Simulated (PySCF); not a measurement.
# From one method to the next for RaI

What do other methods print for RaI?

The runs use PySCF 2.14.0; method and basis as typed in the scripts.

5 further runs of the same task are left out: 2 for a known fault of the program, 3 that didn't finish.

## (1) Starting geometry

RaI: 2 atoms, charge 0, spin multiplicity 2.

Bond lengths: Ra1–I2 2.957 Å.

## (2) The base run

input.py

```python
from pyscf import gto, dft

mol = gto.M(
    atom='Ra 0 0 0; I 0 0 2.957',
    basis='crenbl',
    ecp={'Ra': 'crenbl', 'I': 'crenbl'},
    charge=0,
    spin=1,
    verbose=4,
)
mf = dft.UKS(mol, xc='b3lyp5')
mf.kernel()
mf.mulliken_pop()
mf.dip_moment()
print('orbital energies (hartree):', [e[max(0, n-3):n+3].round(4) for e, n in zip(mf.mo_energy, mol.nelec)])
```

Command:

```
$ OMP_NUM_THREADS=1 python input.py
```

The log of the run:

```text
PySCF version 2.14.0

[INPUT] verbose = 4
[INPUT] num. atoms = 2
[INPUT] num. electrons = 27
[INPUT] charge = 0
[INPUT] spin (= nelec alpha-beta = 2S) = 1
[INPUT] symmetry False subgroup None
[INPUT] Mole.unit = angstrom
[INPUT] Symbol           X                Y                Z      unit          X                Y                Z       unit  Magmom
[INPUT]  1 Ra     0.000000000000   0.000000000000   0.000000000000 AA    0.000000000000   0.000000000000   0.000000000000 Bohr   0.0
[INPUT]  2 I      0.000000000000   0.000000000000   2.957000000000 AA    0.000000000000   0.000000000000   5.587920150339 Bohr   0.0

nuclear repulsion = 30.4227682977342
number of shells = 24
number of NR pGTOs = 72
number of NR cGTOs = 72
basis = crenbl
ecp = {'Ra': 'crenbl', 'I': 'crenbl'}

******** <class 'pyscf.dft.uks.UKS'> ********
method = UKS
initial guess = minao
damping factor = 0
level_shift factor = 0
DIIS = <class 'pyscf.scf.diis.CDIIS'>
diis_start_cycle = 1
diis_space = 8
diis_damp = 0
SCF conv_tol = 1e-09
SCF conv_tol_grad = None
SCF max_cycles = 50
direct_scf = True
direct_scf_tol = 1e-13
number electrons alpha = 14  beta = 13
XC library pyscf.dft.libxc version 7.0.0
    S. Lehtola, C. Steigemann, M. J.T. Oliveira, and M. A.L. Marques.,  SoftwareX 7, 1–5 (2018)
XC functionals = b3lyp5
    P. A. M. Dirac.,  Math. Proc. Cambridge Philos. Soc. 26, 376 (1930)
    F. Bloch.,  Z. Phys. 57, 545 (1929)
    A. D. Becke.,  Phys. Rev. A 38, 3098 (1988)
    C. Lee, W. Yang, and R. G. Parr.,  Phys. Rev. B 37, 785 (1988)
    B. Miehlich, A. Savin, H. Stoll, and H. Preuss.,  Chem. Phys. Lett. 157, 200 (1989)
    S. H. Vosko, L. Wilk, and M. Nusair.,  Can. J. Phys. 58, 1200 (1980)
radial grids:
    Treutler-Ahlrichs [JCP 102, 346 (1995); DOI:10.1063/1.469408] (M4) radial grids

becke partition: Becke, JCP 88, 2547 (1988); DOI:10.1063/1.454033
pruning grids: <function nwchem_prune>
grids dens level: 3
symmetrized grids: False
atomic radii adjust function: <function treutler_atomic_radii_adjust>
small_rho_cutoff = 0
Set gradient conv threshold to 3.16228e-05
tot grids = 46936
init E= -113.208543889371
[... the frontier-level lines of each cycle are left out ...]

cycle= 1 E= -134.497719386347  delta_E= -21.3  |g|= 1.75  |ddm|= 26.2
cycle= 2 E= -129.561599472874  delta_E= 4.94  |g|= 1.77  |ddm|= 25.1
cycle= 3 E= -134.659043051222  delta_E= -5.1  |g|= 0.922  |ddm|= 24.2
cycle= 4 E= -135.335306609803  delta_E= -0.676  |g|= 0.368  |ddm|= 11.5
cycle= 5 E= -135.505958124131  delta_E= -0.171  |g|= 0.0349  |ddm|= 7.45
cycle= 6 E= -135.508694472735  delta_E= -0.00274  |g|= 0.0167  |ddm|= 1.33
cycle= 7 E= -135.50901203598  delta_E= -0.000318  |g|= 0.00982  |ddm|= 0.25
cycle= 8 E= -135.509153900927  delta_E= -0.000142  |g|= 0.00346  |ddm|= 0.19
cycle= 9 E= -135.509180234939  delta_E= -2.63e-05  |g|= 0.000554  |ddm|= 0.0611
cycle= 10 E= -135.509181078941  delta_E= -8.44e-07  |g|= 0.000107  |ddm|= 0.0124
cycle= 11 E= -135.509181106819  delta_E= -2.79e-08  |g|= 2.44e-05  |ddm|= 0.00252
cycle= 12 E= -135.509181108363  delta_E= -1.54e-09  |g|= 6.88e-06  |ddm|= 0.00128
cycle= 13 E= -135.509181108453  delta_E= -8.97e-11  |g|= 1.51e-06  |ddm|= 0.000197
Extra cycle  E= -135.509181108455  delta_E= -2.1e-12  |g|= 1.28e-06  |ddm|= 1.82e-05
converged SCF energy = -135.509181108455  <S^2> = 0.75021403  2S+1 = 2.000214
 ** Mulliken pop       alpha | beta **
pop of  0 Ra 6s       -0.97823 | -0.90866
pop of  0 Ra 7s        1.54038 | 1.45426
pop of  0 Ra 8s        0.23564 | 0.39981
pop of  0 Ra 9s        0.37072 | 0.09386
pop of  0 Ra 10s        0.72069 | 0.00490
pop of  0 Ra 6px      -0.11417 | -0.11592
pop of  0 Ra 6py      -0.11417 | -0.11592
pop of  0 Ra 6pz      -0.11953 | -0.11727
pop of  0 Ra 7px       0.68780 | 0.69885
pop of  0 Ra 7py       0.68780 | 0.69885
pop of  0 Ra 7pz       0.71070 | 0.69895
pop of  0 Ra 8px       0.41640 | 0.40955
pop of  0 Ra 8py       0.41640 | 0.40955
pop of  0 Ra 8pz       0.41271 | 0.41781
pop of  0 Ra 9px       0.02334 | 0.02008
pop of  0 Ra 9py       0.02334 | 0.02008
pop of  0 Ra 9pz       0.02627 | -0.01835
pop of  0 Ra 10px       0.00286 | 0.00312
pop of  0 Ra 10py       0.00286 | 0.00312
pop of  0 Ra 10pz       0.00670 | 0.00101
pop of  0 Ra 6dxy      0.00000 | 0.00000
pop of  0 Ra 6dyz     -0.00008 | -0.00007
pop of  0 Ra 6dz^2    -0.00050 | -0.00031
pop of  0 Ra 6dxz     -0.00008 | -0.00007
pop of  0 Ra 6dx2-y2    0.00000 | 0.00000
pop of  0 Ra 7dxy     -0.00000 | -0.00000
pop of  0 Ra 7dyz      0.00169 | 0.00168
pop of  0 Ra 7dz^2     0.01202 | 0.00804
pop of  0 Ra 7dxz      0.00169 | 0.00168
pop of  0 Ra 7dx2-y2   -0.00000 | -0.00000
pop of  0 Ra 8dxy      0.00000 | 0.00000
pop of  0 Ra 8dyz      0.03604 | 0.03469
pop of  0 Ra 8dz^2     0.13443 | 0.07001
pop of  0 Ra 8dxz      0.03604 | 0.03469
pop of  0 Ra 8dx2-y2    0.00000 | 0.00000
pop of  0 Ra 9dxy      0.00000 | 0.00000
pop of  0 Ra 9dyz      0.02702 | 0.02700
pop of  0 Ra 9dz^2     0.00427 | -0.01251
pop of  0 Ra 9dxz      0.02702 | 0.02700
pop of  0 Ra 9dx2-y2    0.00000 | 0.00000
pop of  1 I 5s       -1.20463 | -1.19578
pop of  1 I 6s        1.59483 | 1.58322
pop of  1 I 7s        0.64849 | 0.65166
pop of  1 I 5px      -0.04739 | -0.04742
pop of  1 I 5py      -0.04739 | -0.04742
pop of  1 I 5pz      -0.05033 | -0.04846
pop of  1 I 6px       0.41492 | 0.41504
pop of  1 I 6py       0.41492 | 0.41504
pop of  1 I 6pz       0.43852 | 0.42322
pop of  1 I 7px       0.55086 | 0.55273
pop of  1 I 7py       0.55086 | 0.55273
pop of  1 I 7pz       0.49509 | 0.49291
pop of  1 I 4dxy      0.23515 | 0.23515
pop of  1 I 4dyz      0.23492 | 0.23495
pop of  1 I 4dz^2     0.23490 | 0.23494
pop of  1 I 4dxz      0.23492 | 0.23495
pop of  1 I 4dx2-y2    0.23513 | 0.23514
pop of  1 I 5dxy      0.26674 | 0.26677
pop of  1 I 5dyz      0.26665 | 0.26672
pop of  1 I 5dz^2     0.26657 | 0.26665
pop of  1 I 5dxz      0.26665 | 0.26672
pop of  1 I 5dx2-y2    0.26676 | 0.26678
pop of  1 I 6dxy      0.41968 | 0.41966
pop of  1 I 6dyz      0.41929 | 0.41928
pop of  1 I 6dz^2     0.41914 | 0.41914
pop of  1 I 6dxz      0.41929 | 0.41928
pop of  1 I 6dx2-y2    0.41968 | 0.41966
pop of  1 I 7dxy      0.07842 | 0.07841
pop of  1 I 7dyz      0.07984 | 0.07973
pop of  1 I 7dz^2     0.08114 | 0.08095
pop of  1 I 7dxz      0.07984 | 0.07973
pop of  1 I 7dx2-y2    0.07843 | 0.07842
In total            14.00000 | 13.00000
 ** Mulliken atomic charges   ( Nelec_alpha | Nelec_beta ) **
charge of  0Ra =      0.51243  (     5.23809      4.24948 )
charge of  1I =     -0.51243  (     8.76191      8.75052 )
Dipole moment(X, Y, Z, Debye):  0.00000,  0.00000, -5.33367
orbital energies (hartree): [array([-0.24  , -0.24  , -0.1309, -0.043 , -0.043 , -0.0386]), array([-0.2474, -0.2398, -0.2398, -0.0875, -0.032 , -0.0307])]
```

Run time: 6.4 s. Hardware: 1 thread of Arm Neoverse V1, shared host; peak memory 0.27 GiB.

Base result: E(SCF) = -135.509181 Eh, 13 cycles, ⟨S²⟩ = 0.750, μ = 5.33 D.

The bond length is a typed value, not an optimised one.

## (3) Camb3lyp

Edit 1 changes functional: b3lyp5 → camb3lyp.

Changes to input.py since step 2:

```diff
@@ -10,3 +10,3 @@
 )
-mf = dft.UKS(mol, xc='b3lyp5')
+mf = dft.UKS(mol, xc='camb3lyp')
 mf.kernel()
```

Command:

```
$ OMP_NUM_THREADS=1 python input.py
```

The log of the run:

```text
[... 37 set-up lines left out, the same as in an earlier log ...]
XC functionals = camb3lyp
    T. Yanai, D. P. Tew, and N. C. Handy.,  Chem. Phys. Lett. 393, 51 (2004)
[... 11 set-up lines left out, the same as in an earlier log ...]
init E= -113.069677501324
[... the frontier-level lines of each cycle are left out ...]

cycle= 1 E= -134.67120076422  delta_E= -21.6  |g|= 1.59  |ddm|= 26.8
cycle= 2 E= -134.204654555919  delta_E= 0.467  |g|= 1.36  |ddm|=   21
cycle= 3 E= -135.396537377972  delta_E= -1.19  |g|= 0.329  |ddm|= 12.1
cycle= 4 E= -135.49877994639  delta_E= -0.102  |g|= 0.0421  |ddm|= 4.63
cycle= 5 E= -135.501626868316  delta_E= -0.00285  |g|= 0.0132  |ddm|= 0.93
cycle= 6 E= -135.502189303196  delta_E= -0.000562  |g|= 0.00575  |ddm|= 0.396
cycle= 7 E= -135.502357121245  delta_E= -0.000168  |g|= 0.00246  |ddm|= 0.158
cycle= 8 E= -135.502413101469  delta_E= -5.6e-05  |g|= 0.00151  |ddm|= 0.0889
cycle= 9 E= -135.50242906124  delta_E= -1.6e-05  |g|= 0.000481  |ddm|= 0.045
cycle= 10 E= -135.502431364057  delta_E= -2.3e-06  |g|= 0.000103  |ddm|= 0.0205
cycle= 11 E= -135.502431441379  delta_E= -7.73e-08  |g|= 2.12e-05  |ddm|= 0.00403
cycle= 12 E= -135.502431442566  delta_E= -1.19e-09  |g|= 6.75e-06  |ddm|= 0.000436
cycle= 13 E= -135.502431442693  delta_E= -1.27e-10  |g|= 1.02e-06  |ddm|= 0.000345
Extra cycle  E= -135.502431442696  delta_E= -2.96e-12  |g|= 3.97e-07  |ddm|= 2.32e-05
converged SCF energy = -135.502431442696  <S^2> = 0.75036451  2S+1 = 2.0003645
 ** Mulliken pop       alpha | beta **
pop of  0 Ra 6s       -0.97545 | -0.90148
pop of  0 Ra 7s        1.53631 | 1.44463
pop of  0 Ra 8s        0.20838 | 0.36189
pop of  0 Ra 9s        0.40348 | 0.13227
pop of  0 Ra 10s        0.71329 | 0.00402
pop of  0 Ra 6px      -0.11366 | -0.11556
pop of  0 Ra 6py      -0.11366 | -0.11556
pop of  0 Ra 6pz      -0.11985 | -0.11738
pop of  0 Ra 7px       0.68648 | 0.69848
pop of  0 Ra 7py       0.68648 | 0.69848
pop of  0 Ra 7pz       0.71370 | 0.70080
pop of  0 Ra 8px       0.41615 | 0.40958
pop of  0 Ra 8py       0.41615 | 0.40958
pop of  0 Ra 8pz       0.41146 | 0.41729
pop of  0 Ra 9px       0.02514 | 0.02079
pop of  0 Ra 9py       0.02514 | 0.02079
pop of  0 Ra 9pz       0.03764 | -0.01476
pop of  0 Ra 10px       0.00275 | 0.00272
pop of  0 Ra 10py       0.00275 | 0.00272
pop of  0 Ra 10pz       0.00924 | 0.00140
pop of  0 Ra 6dxy     -0.00000 | -0.00000
pop of  0 Ra 6dyz     -0.00006 | -0.00006
pop of  0 Ra 6dz^2    -0.00045 | -0.00028
pop of  0 Ra 6dxz     -0.00006 | -0.00006
pop of  0 Ra 6dx2-y2   -0.00000 | -0.00000
pop of  0 Ra 7dxy     -0.00000 | -0.00000
pop of  0 Ra 7dyz      0.00123 | 0.00121
pop of  0 Ra 7dz^2     0.01082 | 0.00718
pop of  0 Ra 7dxz      0.00123 | 0.00121
pop of  0 Ra 7dx2-y2   -0.00000 | -0.00000
pop of  0 Ra 8dxy      0.00000 | 0.00000
pop of  0 Ra 8dyz      0.03150 | 0.03084
pop of  0 Ra 8dz^2     0.12507 | 0.06696
pop of  0 Ra 8dxz      0.03150 | 0.03084
pop of  0 Ra 8dx2-y2    0.00000 | 0.00000
pop of  0 Ra 9dxy      0.00000 | 0.00000
pop of  0 Ra 9dyz      0.02432 | 0.02503
pop of  0 Ra 9dz^2     0.00387 | -0.01030
pop of  0 Ra 9dxz      0.02432 | 0.02503
pop of  0 Ra 9dx2-y2    0.00000 | 0.00000
pop of  1 I 5s       -1.17423 | -1.16519
pop of  1 I 6s        1.55186 | 1.54002
pop of  1 I 7s        0.65258 | 0.65542
pop of  1 I 5px      -0.04791 | -0.04794
pop of  1 I 5py      -0.04791 | -0.04794
pop of  1 I 5pz      -0.05104 | -0.04927
pop of  1 I 6px       0.42041 | 0.42059
pop of  1 I 6py       0.42041 | 0.42059
pop of  1 I 6pz       0.44565 | 0.43128
pop of  1 I 7px       0.55294 | 0.55360
pop of  1 I 7py       0.55294 | 0.55360
pop of  1 I 7pz       0.49606 | 0.49395
pop of  1 I 4dxy      0.23547 | 0.23547
pop of  1 I 4dyz      0.23524 | 0.23528
pop of  1 I 4dz^2     0.23527 | 0.23531
pop of  1 I 4dxz      0.23524 | 0.23528
pop of  1 I 4dx2-y2    0.23545 | 0.23546
pop of  1 I 5dxy      0.26644 | 0.26646
pop of  1 I 5dyz      0.26630 | 0.26636
pop of  1 I 5dz^2     0.26605 | 0.26612
pop of  1 I 5dxz      0.26630 | 0.26636
pop of  1 I 5dx2-y2    0.26645 | 0.26648
pop of  1 I 6dxy      0.41928 | 0.41926
pop of  1 I 6dyz      0.41891 | 0.41890
pop of  1 I 6dz^2     0.41893 | 0.41894
pop of  1 I 6dxz      0.41891 | 0.41890
pop of  1 I 6dx2-y2    0.41928 | 0.41925
pop of  1 I 7dxy      0.07882 | 0.07880
pop of  1 I 7dyz      0.08026 | 0.08016
pop of  1 I 7dz^2     0.08137 | 0.08119
pop of  1 I 7dxz      0.08026 | 0.08016
pop of  1 I 7dx2-y2    0.07882 | 0.07880
In total            14.00000 | 13.00000
 ** Mulliken atomic charges   ( Nelec_alpha | Nelec_beta ) **
charge of  0Ra =      0.53649  (     5.22519      4.23832 )
charge of  1I =     -0.53649  (     8.77481      8.76168 )
Dipole moment(X, Y, Z, Debye):  0.00000,  0.00000, -5.56256
orbital energies (hartree): [array([-0.2941, -0.2941, -0.1644, -0.0193, -0.0193, -0.0125]), array([-0.3007, -0.2939, -0.2939, -0.0624, -0.013 , -0.013 ])]
```

It took 7.3 s on 1 thread of Arm Neoverse V1, shared host; peak memory 0.27 GiB.

This run: E(SCF) = -135.502431 Eh, 13 cycles, ⟨S²⟩ = 0.750, μ = 5.56 D.

## (4) Blyp

Edit 2 changes functional: b3lyp5 → blyp.

Changes to input.py since step 2:

```diff
@@ -10,3 +10,3 @@
 )
-mf = dft.UKS(mol, xc='b3lyp5')
+mf = dft.UKS(mol, xc='blyp')
 mf.kernel()
```

Command:

```
$ OMP_NUM_THREADS=1 python input.py
```

The log of the run:

```text
[... 37 set-up lines left out, the same as in an earlier log ...]
XC functionals = blyp
[... 14 set-up lines left out, the same as in an earlier log ...]
init E= -113.615198354555
[... the frontier-level lines of each cycle are left out ...]

cycle= 1 E= -134.599226021089  delta_E=  -21  |g|=  1.9  |ddm|= 25.5
cycle= 2 E= -129.44033099836  delta_E= 5.16  |g|= 1.93  |ddm|= 26.4
cycle= 3 E= -134.754092961079  delta_E= -5.31  |g|= 1.03  |ddm|= 27.2
cycle= 4 E= -135.617533444357  delta_E= -0.863  |g|= 0.362  |ddm|= 14.3
cycle= 5 E= -135.776895472246  delta_E= -0.159  |g|= 0.107  |ddm|= 8.91
cycle= 6 E= -135.788687390795  delta_E= -0.0118  |g|= 0.028  |ddm|= 2.93
cycle= 7 E= -135.789054666437  delta_E= -0.000367  |g|= 0.0159  |ddm|=  0.5
cycle= 8 E= -135.789290600606  delta_E= -0.000236  |g|= 0.00194  |ddm|= 0.289
cycle= 9 E= -135.789293429822  delta_E= -2.83e-06  |g|= 0.00038  |ddm|= 0.0209
cycle= 10 E= -135.789293527208  delta_E= -9.74e-08  |g|= 8.85e-05  |ddm|= 0.00524
cycle= 11 E= -135.789293534809  delta_E= -7.6e-09  |g|= 9.73e-06  |ddm|= 0.00103
cycle= 12 E= -135.789293534877  delta_E= -6.77e-11  |g|= 2.37e-06  |ddm|= 0.000218
Extra cycle  E= -135.789293534872  delta_E= 4.95e-12  |g|= 3.44e-06  |ddm|= 0.000143
converged SCF energy = -135.789293534872  <S^2> = 0.75014857  2S+1 = 2.0001486
 ** Mulliken pop       alpha | beta **
pop of  0 Ra 6s       -0.98619 | -0.91885
pop of  0 Ra 7s        1.55437 | 1.47176
pop of  0 Ra 8s        0.23789 | 0.40612
pop of  0 Ra 9s        0.36544 | 0.08363
pop of  0 Ra 10s        0.72124 | 0.00843
pop of  0 Ra 6px      -0.11473 | -0.11632
pop of  0 Ra 6py      -0.11473 | -0.11632
pop of  0 Ra 6pz      -0.11962 | -0.11745
pop of  0 Ra 7px       0.68894 | 0.69890
pop of  0 Ra 7py       0.68894 | 0.69890
pop of  0 Ra 7pz       0.70926 | 0.69823
pop of  0 Ra 8px       0.41542 | 0.40863
pop of  0 Ra 8py       0.41542 | 0.40863
pop of  0 Ra 8pz       0.41266 | 0.41658
pop of  0 Ra 9px       0.02357 | 0.02138
pop of  0 Ra 9py       0.02357 | 0.02138
pop of  0 Ra 9pz       0.02011 | -0.01851
pop of  0 Ra 10px       0.00337 | 0.00377
pop of  0 Ra 10py       0.00337 | 0.00377
pop of  0 Ra 10pz       0.00518 | 0.00124
pop of  0 Ra 6dxy      0.00000 | 0.00000
pop of  0 Ra 6dyz     -0.00010 | -0.00009
pop of  0 Ra 6dz^2    -0.00055 | -0.00033
pop of  0 Ra 6dxz     -0.00010 | -0.00009
pop of  0 Ra 6dx2-y2    0.00000 | 0.00000
pop of  0 Ra 7dxy     -0.00000 | -0.00000
pop of  0 Ra 7dyz      0.00216 | 0.00215
pop of  0 Ra 7dz^2     0.01316 | 0.00865
pop of  0 Ra 7dxz      0.00216 | 0.00215
pop of  0 Ra 7dx2-y2   -0.00000 | -0.00000
pop of  0 Ra 8dxy      0.00000 | 0.00000
pop of  0 Ra 8dyz      0.03998 | 0.03820
pop of  0 Ra 8dz^2     0.14102 | 0.07081
pop of  0 Ra 8dxz      0.03998 | 0.03820
pop of  0 Ra 8dx2-y2    0.00000 | 0.00000
pop of  0 Ra 9dxy      0.00000 | 0.00000
pop of  0 Ra 9dyz      0.03064 | 0.03044
pop of  0 Ra 9dz^2     0.00471 | -0.01330
pop of  0 Ra 9dxz      0.03064 | 0.03044
pop of  0 Ra 9dx2-y2    0.00000 | 0.00000
pop of  1 I 5s       -1.21878 | -1.20991
pop of  1 I 6s        1.61477 | 1.60321
pop of  1 I 7s        0.64594 | 0.64914
pop of  1 I 5px      -0.04686 | -0.04686
pop of  1 I 5py      -0.04686 | -0.04686
pop of  1 I 5pz      -0.04977 | -0.04766
pop of  1 I 6px       0.40513 | 0.40500
pop of  1 I 6py       0.40513 | 0.40500
pop of  1 I 6pz       0.42795 | 0.41088
pop of  1 I 7px       0.55176 | 0.55411
pop of  1 I 7py       0.55176 | 0.55411
pop of  1 I 7pz       0.49934 | 0.49552
pop of  1 I 4dxy      0.23537 | 0.23537
pop of  1 I 4dyz      0.23516 | 0.23518
pop of  1 I 4dz^2     0.23507 | 0.23509
pop of  1 I 4dxz      0.23516 | 0.23518
pop of  1 I 4dx2-y2    0.23535 | 0.23535
pop of  1 I 5dxy      0.27163 | 0.27166
pop of  1 I 5dyz      0.27159 | 0.27166
pop of  1 I 5dz^2     0.27172 | 0.27180
pop of  1 I 5dxz      0.27159 | 0.27166
pop of  1 I 5dx2-y2    0.27165 | 0.27168
pop of  1 I 6dxy      0.41710 | 0.41707
pop of  1 I 6dyz      0.41670 | 0.41668
pop of  1 I 6dz^2     0.41631 | 0.41630
pop of  1 I 6dxz      0.41670 | 0.41668
pop of  1 I 6dx2-y2    0.41709 | 0.41707
pop of  1 I 7dxy      0.07591 | 0.07589
pop of  1 I 7dyz      0.07726 | 0.07717
pop of  1 I 7dz^2     0.07878 | 0.07862
pop of  1 I 7dxz      0.07726 | 0.07717
pop of  1 I 7dx2-y2    0.07591 | 0.07590
In total            14.00000 | 13.00000
 ** Mulliken atomic charges   ( Nelec_alpha | Nelec_beta ) **
charge of  0Ra =      0.47168  (     5.25718      4.27114 )
charge of  1I =     -0.47168  (     8.74282      8.72886 )
Dipole moment(X, Y, Z, Debye):  0.00000,  0.00000, -5.04623
orbital energies (hartree): [array([-0.2072, -0.2072, -0.1135, -0.0524, -0.0524, -0.0522]), array([-0.2146, -0.2069, -0.2069, -0.0983, -0.042 , -0.0386])]
```

Wall time 5.1 s (1 thread of Arm Neoverse V1, shared host).

This run: E(SCF) = -135.789294 Eh, 12 cycles, ⟨S²⟩ = 0.750, μ = 5.05 D.

(Continued in part 2 of 2.)
